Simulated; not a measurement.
**ScGa3: candidate structures**

Which of 2 starting structures gives the lowest energy for ScGa3? Each is relaxed alike.

Computed with an electronic-structure code (DFT PBE, scalar-relativistic, plane waves, PAW, unless a step's input says otherwise).

## Step 1: The structure to begin with

It takes space group Pm-3m (No. 221, cubic). The conventional cell has a = 4.095 Å, b = 4.095 Å, c = 4.095 Å, α = 90.00°, β = 90.00°, γ = 90.00°. Sc (site symmetry m-3m) is surrounded by 12 Ga at 2.90 Å. Around Ga (site symmetry 4/mmm) lie 4 Sc at 2.90 Å and 8 Ga at 2.90 Å.

As a file:

```
CELL_PARAMETERS angstrom
4.09500 0.00000 0.00000
0.00000 4.09500 0.00000
0.00000 0.00000 4.09500
ATOMIC_POSITIONS crystal
Sc 0.00000 0.00000 0.00000
Ga 0.00000 0.50000 0.50000
Ga 0.50000 0.00000 0.50000
Ga 0.50000 0.50000 0.00000
```

This is candidate A: structure reported for this formula (Pm-3m, No. 221).

## Step 2: Probe: one point at the start (candidate A)

input.yaml

```yaml
crystal:
  lattice:
    - [4.095, 0.0, 0.0]
    - [0.0, 4.095, 0.0]
    - [0.0, 0.0, 4.095]
  atoms:
    - { symbol: Sc, position: [0.0, 0.0, 0.0] }
    - { symbol: Ga, position: [0.0, 0.5, 0.5] }
    - { symbol: Ga, position: [0.5, 0.0, 0.5] }
    - { symbol: Ga, position: [0.5, 0.5, 0.0] }
basis:
  ecutwfc: 420
kpoints:
  mp_grid: { grid: [4, 4, 4] }
hamiltonian:
  xc: pbe
scf:
  occupations: { method: gaussian, width: 0.1 }
  lower_state_search: "off"
output:
  forces: true
  stress: true
  eigenvalues: true
```

The run is started by

```console
dft run input.yaml --threads 1 --pin off --max-ram 2560MiB --backend cpu --events-out ev --progress --plain --runs-dir out
```

Output, cut to the lines that bear on the results:

```text
Warning: RAYON_NUM_THREADS=1 ignored (pool sized by the plan → 1); use --threads N
[...]
Pseudopotentials: kind: paw
Pseudopotential: Sc, paw, valence charge 11, recommended cutoff 420 eV (normal), Sc.paw
Pseudopotential: Ga, paw, valence charge 13, recommended cutoff 420 eV (normal), Ga.paw
Functional definition: PBE
[...]
Crystal: 4 atoms, lattice volume = 68.669 Å³
Basis set: ecut = 420 eV, 1357 PW (Γ), exchange–correlation on 60×60×60 points (8 copies of the dense FFT grid, shifted against one another)
Bands: 30, of which v1, the nominal top of the filled ones, is band 25 counted from 1 (24 counted from 0)
Symmetry: 48 space group operations
Space group: Pm-3m (ITA 221), of the structure as read, at distance tolerance 4.1e-5 Å
[...]
SCF converged after 6 iterations
Free energy (F): -13486.872142 eV
[...]
E sigma→0 (E₀):  -13486.864434 eV
Entropy (-TS):   -0.015416 eV (-3.854 meV/atom)
Fermi energy:    11.938896 eV
[...]
--- Forces (eV/Å), atoms counted from 1 ---
  atom   1  Sc    -0.00000000     0.00000000     0.00000000
  atom   2  Ga     0.00000000     0.00000000     0.00000000
  atom   3  Ga     0.00000000    -0.00000000    -0.00000000
  atom   4  Ga     0.00000000     0.00000000     0.00000000
[...]
--- Stress (GPa, compression-positive) ---
        2.610198       0.000000       0.000000
        0.000000       2.610198       0.000000
        0.000000       0.000000       2.610198
  P = ⅓ Tr σ = 2.6102 GPa (26.102 kbar)
--- Band table (eV; the first three rows and the last of 10) ---
[...]
```

Wall time 1.6 s (1 thread of Intel Xeon Platinum 8259CL at 2.50GHz (Skylake/Cascade Lake), shared host); peak memory 0.37 GiB.

The probe gives pressure 2.6 GPa, largest force 0.00 eV/Å, gap on this mesh none (metal). The gap decides the next run's mesh: 12×12×12 points.

## Step 3: Full relaxation (candidate A)

input.yaml: that of step 2 with these lines changed.

```diff
@@ -13,3 +13,3 @@
 kpoints:
-  mp_grid: { grid: [4, 4, 4] }
+  mp_grid: { grid: [12, 12, 12] }
 hamiltonian:
@@ -18,3 +18,2 @@
   occupations: { method: gaussian, width: 0.1 }
-  lower_state_search: "off"
 output:
@@ -23 +22,6 @@
   eigenvalues: true
+relax:
+  adjacent_minimum: "off"
+  f_tol: 0.01
+  max_steps: 80
+  cell: { stress_tol: 0.05 }
```

The run is started by

```console
dft run input.yaml --threads 1 --pin off --max-ram 2560MiB --backend cpu --events-out ev --progress --plain --runs-dir out
```

Output:

```text
Warning: RAYON_NUM_THREADS=1 ignored (pool sized by the plan → 1); use --threads N
Engine: dft, x86_64-unknown-linux-gnu
[... 4 set-up lines as earlier in the session ...]
  parameter kappa = 0.804
  parameter beta = 0.06672455060314922
  exchange = pbe_x(kappa = kappa, mu = beta*pi^2/3)
  correlation = pbe_c(beta = beta)
Crystal: 4 atoms, lattice volume = 68.669 Å³
Basis set: ecut = 420 eV, 1357 PW (Γ), exchange–correlation on 60×60×60 points (8 copies of the dense FFT grid, shifted against one another)
Bands: 30, of which v1, the nominal top of the filled ones, is band 25 counted from 1 (24 counted from 0)
[... 2 set-up lines as earlier in the session ...]
k-points: 84 of 1728
Non-local potential: Sc, projectors of the file, l = 0: 3, l = 1: 2, l = 2: 3, l = 3: 1
Non-local potential: Ga, projectors of the file, l = 0: 2, l = 1: 2, l = 2: 3, l = 3: 1
PAW form: soft (Blöchl's): semilocal exchange-correlation on the pseudo side does not see the compensation charge
PAW one-centre angular grid: Sc, 590 points (default); XC on 64 Gauss nodes
PAW one-centre angular grid: Ga, 590 points (default); XC on 64 Gauss nodes
Initial density: superposition of atomic densities (neutral atoms: chi_scale 0, normalization atom), corrected by the library's trained network
Initial wavefunctions: pseudopotential atomic-orbital guess
Functional: x = pbe(κ = 0.804, μ = 0.2195149727645171), c = pbe(β = 0.06672455060314922)
SCF iter   1: F=—  HF=-13486.852798 eV  |F-HF|=—  |Δ(HF+E_count)|=         —  Δρ=3.02e-3  dr2=1.76e-2  ethr=1.77e-3  ⟨swp⟩=5.6  Hψ=10303  notcnv=0
preconditioner: auto → Kerker (q_TF=auto, 2.588 Å⁻¹)  [metal: Δε(μ)=0.064 eV  Ē_g=15.894 eV  σ=0.100 eV  W_gap=0.35  n_scr=18 (ndim 8)  ℏωp=31.0 eV  f_vac=0.000  D(μ)=1.34/eV (n_scr^D=6)]
SCF iter   2: F=—  HF=-13486.850213 eV  |F-HF|=—  |Δ(HF+E_count)|=   2.58e-3  Δρ=1.67e-3  dr2=5.31e-3  ethr=3.51e-5  ⟨swp⟩=1.0  Hψ=3192  notcnv=0
SCF iter   3: F=—  HF=-13486.848984 eV  |F-HF|=—  |Δ(HF+E_count)|=   1.23e-3  Δρ=6.89e-4  dr2=8.86e-4  ethr=1.06e-5  ⟨swp⟩=2.0  Hψ=2944  notcnv=0  defer=2
SCF iter   4: F=—  HF=-13486.848755 eV  |F-HF|=—  |Δ(HF+E_count)|=   2.29e-4  Δρ=2.42e-4  dr2=3.87e-5  ethr=1.77e-6  ⟨swp⟩=2.0  Hψ=4168  notcnv=0  defer=2
SCF iter   5: F=—  HF=-13486.848682 eV  |F-HF|=—  |Δ(HF+E_count)|=   7.38e-5  Δρ=1.22e-4  dr2=7.83e-6  ethr=7.73e-8  ⟨swp⟩=2.0  Hψ=4241  notcnv=0  defer=2
SCF iter   6: F=—  HF=-13486.848682 eV  |F-HF|=—  |Δ(HF+E_count)|=   2.50e-7  Δρ=3.61e-5  dr2=7.70e-7  ethr=1.57e-8  ⟨swp⟩=2.0  Hψ=4232  notcnv=0  defer=2
SCF iter   7: F=-13486.848682 eV  HF=-13486.848682 eV  |F-HF|=1.61e-8  |Δ(HF+E_count)|=   2.83e-7  Δρ=7.65e-6  dr2=5.08e-8  ethr=2.00e-10  ⟨swp⟩=4.3  Hψ=10484  notcnv=0
SCF 1 converged in 7 iterations: F = -13486.848682 eV  dr2 = 5.08e-8
relax step   1: F+E_penalty+E_count = -13486.84868224 eV  Δ(F+E_penalty+E_count) = +0.000e0 eV  max|allowed force component| = 8.651e-29 eV/Å  Δτ_max = 0.0000 Å  P = +1.318 GPa  Ω = 68.669 Å³  (7 SCF iters, dr2 threshold 1.00e-7 eV, accepted)
Crystal: 4 atoms, lattice volume = 70.455 Å³
Initial density: handed on by an earlier stage of this run
Initial wavefunctions: those handed on with the density
iter 1 solved again at ethr=2.23e-5 eV; its pass at ethr=3.10e-3 eV (dr2=1.11e-2 eV) is discarded
SCF iter   1: F=—  HF=-13486.854550 eV  |F-HF|=—  |Δ(HF+E_count)|=         —  Δρ=2.43e-3  dr2=1.12e-2  ethr=2.23e-5  ⟨swp⟩=1.0  Hψ=12118  notcnv=0
preconditioner: auto → Kerker (q_TF=auto, 2.577 Å⁻¹)  [metal: Δε(μ)=0.051 eV  Ē_g=15.894 eV  σ=0.100 eV  W_gap=0.28  n_scr=18 (ndim 8)  ℏωp=30.6 eV  f_vac=0.000  D(μ)=1.29/eV (n_scr^D=6)]
SCF iter   2: F=—  HF=-13486.852535 eV  |F-HF|=—  |Δ(HF+E_count)|=   2.01e-3  Δρ=9.70e-4  dr2=1.72e-3  ethr=2.23e-5  ⟨swp⟩=2.0  Hψ=2750  notcnv=0
SCF iter   3: F=—  HF=-13486.852098 eV  |F-HF|=—  |Δ(HF+E_count)|=   4.37e-4  Δρ=5.48e-4  dr2=4.25e-4  ethr=3.45e-6  ⟨swp⟩=2.3  Hψ=4271  notcnv=0
SCF iter   4: F=—  HF=-13486.851972 eV  |F-HF|=—  |Δ(HF+E_count)|=   1.26e-4  Δρ=2.14e-4  dr2=4.87e-5  ethr=8.50e-7  ⟨swp⟩=2.0  Hψ=4289  notcnv=0
SCF iter   5: F=—  HF=-13486.851906 eV  |F-HF|=—  |Δ(HF+E_count)|=   6.58e-5  Δρ=7.87e-5  dr2=5.41e-6  ethr=9.74e-8  ⟨swp⟩=2.0  Hψ=4480  notcnv=0
SCF iter   6: F=-13486.851906 eV  HF=-13486.851906 eV  |F-HF|=1.31e-7  |Δ(HF+E_count)|=   4.92e-7  Δρ=1.55e-5  dr2=2.32e-7  ethr=8.00e-10  ⟨swp⟩=3.2  Hψ=9935  notcnv=0
SCF 2 converged in 6 iterations: F = -13486.851906 eV  dr2 = 2.32e-7
relax step   2: F+E_penalty+E_count = -13486.85190565 eV  Δ(F+E_penalty+E_count) = -3.223e-3 eV  max|allowed force component| = 5.711e-30 eV/Å  Δτ_max = 0.0000 Å  P = -0.585 GPa  Ω = 70.455 Å³  energy of the carried Pulay correction = -6.106e-4 eV  (6 SCF iters, dr2 threshold 4.00e-7 eV, accepted)
Crystal: 4 atoms, lattice volume = 69.896 Å³
iter 1 solved again at ethr=2.02e-6 eV; its pass at ethr=3.10e-3 eV (dr2=1.01e-3 eV) is discarded
SCF iter   1: F=—  HF=-13486.853440 eV  |F-HF|=—  |Δ(HF+E_count)|=         —  Δρ=7.42e-4  dr2=1.02e-3  ethr=2.02e-6  ⟨swp⟩=2.0  Hψ=10954  notcnv=0
preconditioner: auto → Kerker (q_TF=auto, 2.580 Å⁻¹)  [metal: Δε(μ)=0.042 eV  Ē_g=15.839 eV  σ=0.100 eV  W_gap=0.22  n_scr=18 (ndim 8)  ℏωp=30.8 eV  f_vac=0.000  D(μ)=1.32/eV (n_scr^D=6)]
SCF iter   2: F=—  HF=-13486.853257 eV  |F-HF|=—  |Δ(HF+E_count)|=   1.83e-4  Δρ=2.97e-4  dr2=1.57e-4  ethr=2.02e-6  ⟨swp⟩=2.0  Hψ=2726  notcnv=0
SCF iter   3: F=—  HF=-13486.853165 eV  |F-HF|=—  |Δ(HF+E_count)|=   9.20e-5  Δρ=1.54e-4  dr2=3.29e-5  ethr=3.15e-7  ⟨swp⟩=2.4  Hψ=3560  notcnv=0
SCF iter   4: F=—  HF=-13486.853156 eV  |F-HF|=—  |Δ(HF+E_count)|=   9.27e-6  Δρ=6.00e-5  dr2=2.77e-6  ethr=6.58e-8  ⟨swp⟩=2.0  Hψ=4290  notcnv=0
SCF iter   5: F=—  HF=-13486.853154 eV  |F-HF|=—  |Δ(HF+E_count)|=   1.30e-6  Δρ=2.13e-5  dr2=4.11e-7  ethr=8.00e-10  ⟨swp⟩=5.3  Hψ=10618  notcnv=0
SCF iter   6: F=-13486.853154 eV  HF=-13486.853154 eV  |F-HF|=1.48e-8  |Δ(HF+E_count)|=   4.80e-8  Δρ=5.34e-6  dr2=2.48e-8  ethr=8.00e-10  ⟨swp⟩=5.0  Hψ=9362  notcnv=0
SCF 3 converged in 6 iterations: F = -13486.853154 eV  dr2 = 2.48e-8
relax step   3: F+E_penalty+E_count = -13486.85315433 eV  Δ(F+E_penalty+E_count) = -1.249e-3 eV  max|allowed force component| = 7.428e-30 eV/Å  Δτ_max = 0.0000 Å  P = -0.018 GPa  Ω = 69.896 Å³  energy of the carried Pulay correction = -4.212e-4 eV  (6 SCF iters, dr2 threshold 4.00e-7 eV, accepted)
Initial wavefunctions: pseudopotential atomic-orbital guess (no wavefunctions were taken with the density)
iter 1 solved again at ethr=3.08e-9 eV; its pass at ethr=3.10e-3 eV (dr2=1.54e-6 eV) is discarded
SCF iter   1: F=—  HF=-13486.853468 eV  |F-HF|=—  |Δ(HF+E_count)|=         —  Δρ=2.43e-4  dr2=1.03e-6  ethr=3.08e-9  ⟨swp⟩=2.9  Hψ=16855  notcnv=0
preconditioner: auto → Kerker (q_TF=auto, 2.580 Å⁻¹)  [metal: Δε(μ)=0.050 eV  Ē_g=15.859 eV  σ=0.100 eV  W_gap=0.27  n_scr=18 (ndim 8)  ℏωp=30.8 eV  f_vac=0.000  D(μ)=1.31/eV (n_scr^D=6)]
SCF iter   2: F=—  HF=-13486.853539 eV  |F-HF|=—  |Δ(HF+E_count)|=   7.14e-5  Δρ=1.25e-4  dr2=4.02e-7  ethr=2.07e-9  ⟨swp⟩=2.2  Hψ=3676  notcnv=0
SCF iter   3: F=—  HF=-13486.853578 eV  |F-HF|=—  |Δ(HF+E_count)|=   3.85e-5  Δρ=1.77e-5  dr2=1.31e-8  ethr=8.04e-10  ⟨swp⟩=2.0  Hψ=4156  notcnv=0
SCF iter   4: F=—  HF=-13486.853578 eV  |F-HF|=—  |Δ(HF+E_count)|=   7.19e-7  Δρ=3.44e-6  dr2=2.61e-9  ethr=2.62e-11  ⟨swp⟩=2.0  Hψ=4295  notcnv=0
SCF iter   5: F=—  HF=-13486.853578 eV  |F-HF|=—  |Δ(HF+E_count)|=   2.20e-8  Δρ=9.32e-7  dr2=5.22e-10  ethr=5.22e-12  ⟨swp⟩=2.0  Hψ=3993  notcnv=0
SCF iter   6: F=—  HF=-13486.853578 eV  |F-HF|=—  |Δ(HF+E_count)|=  3.42e-10  Δρ=3.81e-7  dr2=4.59e-11  ethr=1.04e-12  ⟨swp⟩=2.0  Hψ=4212  notcnv=0
SCF iter   7: F=-13486.853578 eV  HF=-13486.853578 eV  |F-HF|=1.82e-12  |Δ(HF+E_count)|=  2.11e-10  Δρ=6.64e-8  dr2=5.54e-12  ethr=1.00e-12  ⟨swp⟩=3.9  Hψ=7328  notcnv=0
SCF 4 converged in 7 iterations: F = -13486.853578 eV  dr2 = 5.54e-12
relax step   4: F+E_penalty+E_count = -13486.85357838 eV  Δ(F+E_penalty+E_count) = -4.240e-4 eV  max|allowed force component| = 4.372e-30 eV/Å  Δτ_max = 0.0000 Å  P = -0.020 GPa  Ω = 69.896 Å³  stress off target by 1.99e-2 GPa  SCF on the basis re-selected at this cell (its energy is not comparable with the rows above)  (7 SCF iters)
basis re-selected at this cell: Δ(F+E_penalty+E_count) = -4.240e-4 eV, ΔP = -0.002 GPa vs the last step (what re-selecting the basis moved, of the pressure what is left beyond the Pulay correction that the steps carried, after the strain that the cell walked since its last selection, with what the two solves' SCF thresholds leave and, on support functions, any second-order correction that the steps lacked; it is no measure of the basis error at this ecutwfc). This SCF's stress stands 1.99e-2 GPa from its target on what of the cell is left free (relax.cell.stress_tol is 5.00e-2 GPa) and its largest allowed force component is 4.37e-30 eV/Å (relax.f_tol is 1.00e-2 eV/Å): within both
SCF converged after 7 iterations
Free energy (F): -13486.853578 eV
Harris-Foulkes:  -13486.853578 eV  (|F-HF|=1.82e-12)
Internal energy: -13486.847038 eV  (E = F + TS)
E sigma→0 (E₀):  -13486.850308 eV
Entropy (-TS):   -0.006541 eV (-1.635 meV/atom)
Fermi energy:    11.656042 eV
--- Per-component energies (eV) ---
  E_band       = -180.716737
  E_kinetic    = 610.730562
  E_local      = -5899.827481  (includes V_loc(G=0)·N_el)
  E_nonlocal   = 1351.475354
  E_hartree    = 2701.662119
  E_xc         = -314.677851
  E_vxc        = -307.005097  (∫ρ·V_xc dr)
  E_paw        = -6915.852470  (= ΣΔE_a)
  E_vpaw       = -1339.413898  (= ΣTr[D̂ρ^β])
  E_aug_tail   = -0.000395  (compensation charges beyond the density's cutoff)
  E_ewald      = -5020.356876
  E_smearing   = -0.006541  (= −TS)
  E_closure    = 0.000000  (closes the sum)
  Σ components = -13486.853578   (vs F -13486.853578, Δ=0.00e0)
--- Forces (eV/Å), atoms counted from 1 ---
  atom   1  Sc     0.00000000     0.00000000     0.00000000
  atom   2  Ga    -0.00000000     0.00000000     0.00000000
  atom   3  Ga    -0.00000000    -0.00000000     0.00000000
  atom   4  Ga    -0.00000000     0.00000000    -0.00000000
  max |Σ_I F_I| component: 7.76e-30 eV/Å
--- Stress (GPa, compression-positive) ---
       -0.019867       0.000000      -0.000000
        0.000000      -0.019867       0.000000
       -0.000000       0.000000      -0.019867
  P = ⅓ Tr σ = -0.0199 GPa (-0.199 kbar)
--- Band table (eV; the first three rows and the last of 84) ---
  k-point 0: bands = ["-37.7497", "-16.4212", "-16.4212", "-16.4212", "-3.4626", "-3.4393", "-3.4393", "-3.4393", "-3.3109", "-3.3109", "-3.1827", "-3.1827", "-3.1827", "-3.1271", "-3.1271", "-3.0134", "-3.0053", "-3.0053", "-3.0053", "0.8111", "8.4664", "8.4664", "9.7064", "9.7064", "9.7064", "13.3268", "13.3268", "13.3268", "14.6353", "15.0185"]
  k-point 1: bands = ["-37.7496", "-16.4232", "-16.4211", "-16.4211", "-3.4570", "-3.4377", "-3.4330", "-3.4330", "-3.3090", "-3.3057", "-3.1842", "-3.1822", "-3.1822", "-3.1309", "-3.1270", "-3.0170", "-3.0132", "-3.0132", "-3.0053", "0.8746", "7.8733", "8.5193", "9.7290", "9.7290", "10.1907", "13.2711", "13.2711", "13.3334", "14.5423", "14.8123"]
  k-point 2: bands = ["-37.7494", "-16.4286", "-16.4209", "-16.4209", "-3.4408", "-3.4330", "-3.4144", "-3.4144", "-3.3037", "-3.2908", "-3.1885", "-3.1811", "-3.1811", "-3.1422", "-3.1267", "-3.0362", "-3.0362", "-3.0273", "-3.0053", "1.0640", "6.8851", "8.6784", "9.7899", "9.7899", "10.8986", "13.1493", "13.1493", "13.3518", "13.6714", "14.9376"]
  k-point 83: bands = ["-37.7466", "-16.4413", "-16.4413", "-16.4413", "-3.3662", "-3.3662", "-3.3662", "-3.3563", "-3.2882", "-3.2882", "-3.2882", "-3.1810", "-3.1810", "-3.1810", "-3.1420", "-3.1420", "-3.0226", "-3.0226", "-3.0226", "6.0133", "6.0133", "6.0133", "7.2216", "8.6010", "8.6010", "8.6010", "13.8805", "14.1102", "14.1102", "15.1949"]
--- Relaxed structure (3 steps of the walk, 3 accepted, 1 SCFs on fresh bases) ---
  F+E_penalty+E_count = -13486.85357838 eV   max|allowed force component| = 4.372e-30 eV/Å   (the final SCF, on the basis selected at the relaxed cell)
  cell:  # Å, volume = 69.8960 Å³
    - [4.119243682654447, -2.8888949165808538e-34, 0.0]
    - [-5.456801509097168e-34, 4.119243682654447, 0.0]
    - [-1.2839532962581572e-34, 0.0, 4.119243682654447]
  atoms:
    - { symbol: Sc, position: [8.622396983413692e-35, -3.9192713560996993e-35, 3.9192713560992914e-35] }
    - { symbol: Ga, position: [-2.586719095026086e-34, 0.5, 0.5] }
    - { symbol: Ga, position: [0.5, -1.0190105525857815e-34, 0.5] }
    - { symbol: Ga, position: [0.5, 0.5, -8.622396983418014e-35] }
```

Run time: 50 s. Hardware: 1 thread of Intel Xeon Platinum 8259CL at 2.50GHz (Skylake/Cascade Lake), shared host; peak memory 0.5 GiB.

The steps of the relaxation:

```csv
step,energy from step 1 (eV/cell),largest force component (eV/Å),pressure (GPa),volume (Å³)
1,0.0000,0.0000,1.32,68.67
2,-0.0032,0.0000,-0.58,70.45
3,-0.0045,0.0000,-0.02,69.90
4,-0.0049,0.0000,-0.02,69.90
```

Step 1 is the start. Step 4 repeats the geometry before it on a plane-wave basis chosen anew for that cell, so its energy need not be comparable with the rows above.

|  | before | after | change |
| --- | --- | --- | --- |
| a (Å) | 4.095 | 4.119 | +0.6 % |
| b (Å) | 4.095 | 4.119 | +0.6 % |
| c (Å) | 4.095 | 4.119 | +0.6 % |
| volume (Å³/atom) | 17.17 | 17.47 | +1.8 % |
| shortest distance (Å) | 2.896 | 2.913 | +0.6 % |
| space group (0.01 Å) | Pm-3m | Pm-3m | same |

Forces and stress were held to the start's 48 operations: a distortion of lower symmetry was not tested.

## Step 4: Candidate B: Ni3Sn (D0_19) type (P6_3/mmc, No. 194)

The structure is hexagonal, space group P6_3/mmc (No. 194). Conventional cell: a = 5.840 Å, b = 5.840 Å, c = 4.688 Å, α = 90.00°, β = 90.00°, γ = 120.00°. Around Sc (site symmetry -6m2) lie 12 Ga at 2.89 to 2.92 Å. Around Ga (site symmetry mm2) lie 4 Sc at 2.89 to 2.92 Å and 8 Ga at 2.89 to 2.93 Å.

```cif
data_structure
_symmetry_space_group_name_H-M 'P6_3/mmc'
_symmetry_Int_Tables_number 194
_cell_length_a 5.8401
_cell_length_b 5.8401
_cell_length_c 4.6876
_cell_angle_alpha 90.000
_cell_angle_beta 90.000
_cell_angle_gamma 120.000
_cell_volume 138.46
loop_
_atom_site_label
_atom_site_type_symbol
_atom_site_symmetry_multiplicity
_atom_site_Wyckoff_symbol
_atom_site_fract_x
_atom_site_fract_y
_atom_site_fract_z
_atom_site_occupancy
Sc1 Sc 2 c 0.33333 0.66667 0.25000 1
Ga1 Ga 6 h 0.83300 0.66600 0.25000 1
```

## Step 5: Quick check of gap, pressure and forces (candidate B)

input.yaml

```yaml
crystal:
  lattice:
    - [5.8401174764, 0.0, 0.0]
    - [-2.9200587382, 5.0576900956, 0.0]
    - [0.0, 0.0, 4.68759536]
  atoms:
    - { symbol: Sc, position: [0.3333333333, 0.6666666667, 0.25] }
    - { symbol: Sc, position: [0.6666666667, 0.3333333333, 0.75] }
    - { symbol: Ga, position: [0.833, 0.666, 0.25] }
    - { symbol: Ga, position: [0.167, 0.833, 0.75] }
    - { symbol: Ga, position: [0.334, 0.167, 0.25] }
    - { symbol: Ga, position: [0.167, 0.334, 0.75] }
    - { symbol: Ga, position: [0.833, 0.167, 0.25] }
    - { symbol: Ga, position: [0.666, 0.833, 0.75] }
basis:
  ecutwfc: 420
kpoints:
  mp_grid: { grid: [6, 6, 4] }
hamiltonian:
  xc: pbe
scf:
  occupations: { method: gaussian, width: 0.1 }
  lower_state_search: "off"
output:
  forces: true
  stress: true
  eigenvalues: true
```

The run is started by

```console
dft run input.yaml --threads 1 --pin off --max-ram 2560MiB --backend cpu --events-out ev --progress --plain --runs-dir out
```

Output, cut to the lines that bear on the results:

```text
Warning: RAYON_NUM_THREADS=1 ignored (pool sized by the plan → 1); use --threads N
[...]
[... 4 set-up lines as earlier in the session ...]
[...]
Crystal: 8 atoms, lattice volume = 138.460 Å³
[...]
  atom   5  Ga    -0.38969944    -0.22499308     0.00000000
  atom   6  Ga    -0.00000000    -0.44998615     0.00000000
  atom   7  Ga     0.38969944    -0.22499308     0.00000000
  atom   8  Ga     0.38969944     0.22499308     0.00000000
[...]
--- Stress (GPa, compression-positive) ---
        1.151485      -0.000000       0.000000
       -0.000000       1.151485       0.000000
        0.000000       0.000000       2.102476
  P = ⅓ Tr σ = 1.4685 GPa (14.685 kbar)
--- Band table (eV; the first three rows and the last of 21) ---
[...]
```

Wall time 11 s (1 thread of Intel Xeon Platinum 8259CL at 2.50GHz (Skylake/Cascade Lake), shared host); peak memory 0.51 GiB.

From the probe: pressure 1.5 GPa, largest force 0.45 eV/Å, gap on this mesh none (metal). Stress or forces are large, so a loose relaxation on a coarse mesh comes first.

(Continued in part 2 of 3.)
